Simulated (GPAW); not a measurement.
# ZrSc (P-6m2) in GPAW: convergence with density grid spacing (A)

Aim: find how far density grid spacing (A) must go before the results for ZrSc settle, at r2SCAN. This setting moves, with any that are tied to it; all else stays.

All numbers are computed with GPAW 26.7.0; they aren't measurements. Logs are shortened: lines on timing, memory, paths and dates and some standing lists are left out, and cuts for length are marked. The log counts tension as positive stress, the text compression.

**1. The structure**

The structure is hexagonal, space group P-6m2 (No. 187). The conventional cell has a = 3.283 Å, b = 3.283 Å, c = 5.155 Å, α = 90.00°, β = 90.00°, γ = 120.00°. Around Zr (site symmetry -6m2) lie 6 Sc at 3.20 Å and 6 Zr at 3.28 Å. Around Sc (site symmetry -6m2) lie 6 Zr at 3.20 Å and 6 Sc at 3.28 Å.

The cell comes from a database or a generator and needn't be the stable form of this composition.

**2. With density grid spacing (A) 0.24**

File run.py:

```python
from ase.dft.bandgap import bandgap
from ase.io import read, write
from ase.units import GPa
from gpaw import GPAW, PW

atoms = read('POSCAR')

calc = GPAW(mode=PW(600),
            h=0.24,
            xc='MGGA_X_R2SCAN+MGGA_C_R2SCAN',
            kpts={'size': (7, 7, 4), 'gamma': True},
            occupations={'name': 'fermi-dirac', 'width': 0.05},
            nbands=24,
            convergence={'density': 1e-05, 'energy': 1e-05},
            maxiter=100,
            txt='gpaw.txt')
atoms.calc = calc
energy = atoms.get_potential_energy()
forces = atoms.get_forces()
stress = atoms.get_stress()
calc.write('gs.gpw')
write('result.traj', atoms)
print(f'Energy: {energy:.6f} eV')
print('Forces (eV/A):')
print(forces.round(4))
print('Stress (GPa):', (stress / GPa).round(3))
print('Fermi level:', round(calc.get_fermi_level(), 4), 'eV')
print(f'Gap: {bandgap(calc)[0]:.4f} eV, direct: {bandgap(calc, direct=True)[0]:.4f} eV')
```

File POSCAR:

```
ZrSc
1.0
    3.2828456728      0.0000000000      0.0000000000
   -1.6414228364      2.8430277493      0.0000000000
    0.0000000000      0.0000000000      5.1550053600
Zr Sc
1 1
Direct
    0.6666666667      0.3333333333      0.0000000000
    0.0000000000      0.0000000000      0.5000000000
```

Potentials or basis: GPAW PAW data sets (gpaw-data 1.2.1), pw.

Started as:

```sh
> OMP_NUM_THREADS=1 python run.py
```

Wall time 24 s (1 thread of Arm Neoverse V2, shared host); peak memory 0.31 GiB.

Results:

| Quantity | Value |
| --- | --- |
| Free energy | -28.0933 eV |
| Pressure | -0.3 GPa |
| Band gap on the k mesh | none (metal or under the smearing width) |

**3. With density grid spacing (A) 0.2**

Changes to run.py since step 2:

```diff
@@ -8,3 +8,3 @@
 calc = GPAW(mode=PW(600),
-            h=0.24,
+            h=0.2,
             xc='MGGA_X_R2SCAN+MGGA_C_R2SCAN',
```

POSCAR is that of step 2.

Potentials or basis: GPAW PAW data sets (gpaw-data 1.2.1), pw.

Started as:

```sh
> OMP_NUM_THREADS=1 python run.py
```

Run time: 43 s. Hardware: 1 thread of Arm Neoverse V2, shared host; peak memory 0.32 GiB.

Results:

| Item | Value |
| --- | --- |
| Free energy | -28.0955 eV |
| Pressure | -0.2 GPa |
| Band gap on the k mesh | none (metal or under the smearing width) |

**4. With density grid spacing (A) 0.17**

Changes to run.py since step 3:

```diff
@@ -8,3 +8,3 @@
 calc = GPAW(mode=PW(600),
-            h=0.2,
+            h=0.17,
             xc='MGGA_X_R2SCAN+MGGA_C_R2SCAN',
```

POSCAR is that of step 3.

Started as:

```sh
> OMP_NUM_THREADS=1 python run.py
```

It took 37 s on 1 thread of Arm Neoverse V2, shared host; peak memory 0.33 GiB.

What came out:

* Free energy: -28.0962 eV
* Pressure: -0.2 GPa
* Band gap on the k mesh: none (metal or under the smearing width)

**5. With density grid spacing (A) 0.15**

Changes to run.py since step 4:

```diff
@@ -8,3 +8,3 @@
 calc = GPAW(mode=PW(600),
-            h=0.17,
+            h=0.15,
             xc='MGGA_X_R2SCAN+MGGA_C_R2SCAN',
```

POSCAR is that of step 4.

Started as:

```sh
> OMP_NUM_THREADS=1 python run.py
```

Run time: 81 s. Hardware: 1 thread of Arm Neoverse V2, shared host; peak memory 0.35 GiB.

It converged, with:

```yaml
Free_energy: -28.0967 eV
Pressure: -0.2 GPa
Band_gap_on_the_k_mesh: none (metal or under the smearing width)
```

**6. With density grid spacing (A) 0.13**

Changes to run.py since step 5:

```diff
@@ -8,3 +8,3 @@
 calc = GPAW(mode=PW(600),
-            h=0.15,
+            h=0.13,
             xc='MGGA_X_R2SCAN+MGGA_C_R2SCAN',
```

POSCAR is that of step 5.

Potentials or basis: GPAW PAW data sets (gpaw-data 1.2.1), pw.

Started as:

```sh
> OMP_NUM_THREADS=1 python run.py
```

Run time: 1.8 min. Hardware: 1 thread of Arm Neoverse V2, shared host; peak memory 0.37 GiB.

Results (log left out):

* Free energy: -28.0970 eV
* Pressure: -0.2 GPa
* Band gap on the k mesh: none (metal or under the smearing width)

**7. With density grid spacing (A) 0.11**

Changes to run.py since step 6:

```diff
@@ -8,3 +8,3 @@
 calc = GPAW(mode=PW(600),
-            h=0.13,
+            h=0.11,
             xc='MGGA_X_R2SCAN+MGGA_C_R2SCAN',
```

POSCAR is that of step 6.

Started as:

```sh
> OMP_NUM_THREADS=1 python run.py
```

Wall time 2.7 min (1 thread of Arm Neoverse V2, shared host); peak memory 0.41 GiB.

The run converged. Its results:

* Free energy: -28.0971 eV
* Pressure: -0.2 GPa
* Band gap on the k mesh: none (metal or under the smearing width)

**8. With density grid spacing (A) 0.09**

Changes to run.py since step 7:

```diff
@@ -8,3 +8,3 @@
 calc = GPAW(mode=PW(600),
-            h=0.11,
+            h=0.09,
             xc='MGGA_X_R2SCAN+MGGA_C_R2SCAN',
```

POSCAR is that of step 7.

Potentials or basis: GPAW PAW data sets (gpaw-data 1.2.1), pw.

Started as:

```sh
> OMP_NUM_THREADS=1 python run.py
```

gpaw.txt:

```text
__  _  _
 | _ |_)|_||  |
 |__||  | ||/\| - 26.7.0

Input parameters:
  mode=PW(ecut=600.0),
  convergence={'density': 1e-05, 'energy': 1e-05},
  h=0.09,
  kpts=MonkhorstPack(size=(7, 7, 4), gamma=True),
  maxiter=100,
  nbands=24,
  occupations=Occupations(name='fermi-dirac', width=0.05),
  xc=XC(name='MGGA_X_R2SCAN+MGGA_C_R2SCAN')

Diagonalizing LCAO Hamiltonian
Converting LCAO to pw mode

       Sc

            Zr

Atoms  # Å, Bohr magnetons
|   | symbol |        x |        y |        z |    initial magnetic moments |
|---|--------|----------|----------|----------|-----------------------------|
| 0 |     Zr | 1.641423 | 0.947676 | 0.000000 | ( 0.0000,  0.0000,  0.0000) |
| 1 |     Sc | 0.000000 | 0.000000 | 2.577503 | ( 0.0000,  0.0000,  0.0000) |

Unit cell  # Å
| periodic |         x |        y |        z |  lengths |     angles |
|----------|-----------|----------|----------|----------|------------|
|      yes |  3.282846 | 0.000000 | 0.000000 | 3.282846 |  90.000000 |
|      yes | -1.641423 | 2.843028 | 0.000000 | 3.282846 |  90.000000 |
|      yes |  0.000000 | 0.000000 | 5.155005 | 5.155005 | 120.000000 |

Number of symmetries: 12
Symmetry operations  # r_c * U_cc + t_c -> r_c
|    | kind |            matrix            |
|----|------|------------------------------|
|  0 |  σ   |  1, 1, 0,  0,-1, 0,  0, 0, 1 |
|  1 |  C2  |  1, 1, 0,  0,-1, 0,  0, 0,-1 |
|  2 |  E   |  1, 0, 0,  0, 1, 0,  0, 0, 1 |
|  3 |  σ   |  1, 0, 0,  0, 1, 0,  0, 0,-1 |
|  4 |  C3  |  0, 1, 0, -1,-1, 0,  0, 0, 1 |
|  5 |  S3  |  0, 1, 0, -1,-1, 0,  0, 0,-1 |
|  6 |  σ   |  0,-1, 0, -1, 0, 0,  0, 0, 1 |
|  7 |  C2  |  0,-1, 0, -1, 0, 0,  0, 0,-1 |
|  8 |  σ   | -1, 0, 0,  1, 1, 0,  0, 0, 1 |
|  9 |  C2  | -1, 0, 0,  1, 1, 0,  0, 0,-1 |
| 10 |  C3  | -1,-1, 0,  1, 0, 0,  0, 0, 1 |
| 11 |  S3  | -1,-1, 0,  1, 0, 0,  0, 0,-1 |

BZ-sampling:
  Number of BZ points: 196
  Number of IBZ points: 24

  Monkhorst-Pack size: [7, 7, 4]
  Monkhorst-Pack shift: [0.0, 0.0, 0.125]

[... 95 lines left out ...]
  niter=2

density mixing:
  MSR1-Mixer
  Pratt-step length: 0.05
  Maximum mixing coefficient: 0.75
  Old densities: 10
  SVD Regularization: 0.005
  Good broyden scale: 1.0
  Trust region scale: 1.0
  Backstep threshold: 4.0
  History deletion threshold: 6.0
  Fourier metric: weight=20.0, sigma=0.015

occupation numbers:
  Fermi-Dirac:
    width: 0.0500  # eV

poisson solver:
  ecut: 4800.0  # eV

xc functional:
  name: MGGA_X_R2SCAN+MGGA_C_R2SCAN with 2 nearest neighbor stencil

convergence criteria:
- Maximum integral of absolute [dens]ity change: 1e-05 electrons / valence electron
- Maximum [total energy] change in last 3 cyles: 1e-05 eV / valence electron
- Maximum integral of absolute [eigenst]ate change: 4e-08 eV^2 / valence electron
maximum number of iterations: 100

SCF iterations
|iter     | |      energy | eigst |  dens |
|---------|-|-------------|-------|-------|
|iter:   1| |  -34.346888 | +0.24 |       |
|iter:   2| |  -28.260072 | -0.93 | -1.31 |
|iter:   3| |  -28.205544 | -1.29 | -1.31 |
|iter:   4| |  -28.075542 | -1.55 | -1.47 |
|iter:   5| |  -28.083384 | -2.55 | -2.09 |
|iter:   6| |  -28.085511 | -3.23 | -2.38 |
|iter:   7| |  -28.085692 | -4.52 | -3.05 |
|iter:   8| |  -28.085729c| -5.19 | -3.29 |
|iter:   9| |  -28.085747c| -5.95 | -3.71 |
|iter:  10| |  -28.085741c| -7.27 | -4.24 |
|iter:  11| |  -28.085744c| -8.36c| -4.65 |
|iter:  12| |  -28.085744c| -8.42c| -5.54c|

Converged in 12 steps
Energy contributions relative to reference atoms: (reference = -118682.454356)

Energy contributions:
  Kinetic:          -5.100988
  Coulomb:           3.791145
  Zero:              0.553918
  External:          0.000000
  Xc:              -27.318291
  Entropy:          -0.023056
  Spinorbit:         0.000000
  ----------------------------
  Free energy:     -28.097272
  Extrapolated:    -28.085744

dipole moment: (-1.169386, -9.499415, -18.834459)  # |e|*Ang

Fermi level: 7.349
Eigenvalues  # (at kpt = [0.000, 0.000, 0.000])
| band index |      eig [eV] | occ [0-2] |
|------------|---------------|-----------|
|          0 |       -44.069 |     2.000 |
|        ... |               |           |
|          2 |       -21.808 |     2.000 |
|          3 |       -21.563 |     2.000 |
|          4 |       -21.563 |     2.000 |
|          5 |       -20.322 |     2.000 |
|          6 |       -19.970 |     2.000 |
|          7 |       -19.970 |     2.000 |
[... 8 lines left out ...]
|         16 |         9.950 |     0.000 |
|         17 |         9.950 |     0.000 |
|        ... |               |           |
|         23 |        21.983 |     0.000 |

No gap
No difference between direct/indirect transitions

Forces  # eV/Ang
|        x |       y |       z |
|----------|---------|---------|
|  0.00000 | 0.00000 | 0.00000 |  # Zr   0
| -0.00000 | 0.00000 | 0.00000 |  # Sc   1

Stress tensor  # eV/Ang^3
|        x |        y |        z |
|----------|----------|----------|
| 0.001455 | 0.000000 | 0.000000 |
| 0.000000 | 0.001455 | 0.000000 |
| 0.000000 | 0.000000 | 0.001447 |

# Writing to gs.gpw (mode='')
```

stdout:

```text
Energy: -28.085744 eV
Forces (eV/A):
[[ 0.  0.  0.]
 [-0.  0.  0.]]
Stress (GPa): [0.233 0.233 0.232 0.    0.    0.   ]
Fermi level: 7.3487 eV
Gap: 0.0000 eV, direct: 0.0000 eV
```

Run time: 5.8 min. Hardware: 1 thread of Arm Neoverse V2, shared host; peak memory 0.55 GiB.

Results:

- Free energy: -28.0973 eV
- Pressure: -0.2 GPa
- Band gap on the k mesh: none (metal or under the smearing width)

**9. The series at a glance**

```csv
density grid spacing (A),"energy less the tightest run, at zero smearing (meV/atom)",SCF cycles,CPU time (s),peak memory (GiB)
0.24,2.00,12,24,0.31
0.2,0.90,12,43,0.32
0.17,0.53,12,37,0.33
0.15,0.27,12,81,0.35
0.13,0.15,12,110,0.37
0.11,0.08,12,160,0.41
0.09,0.00,12,350,0.55
```

Against the tightest run, the energy stays within 1 meV/atom from 0.2 on. The tightest run that finished is the yardstick and may itself not be fully converged.

Caveats: the PAW data sets were made with another functional, which shifts forces and pressure a little.
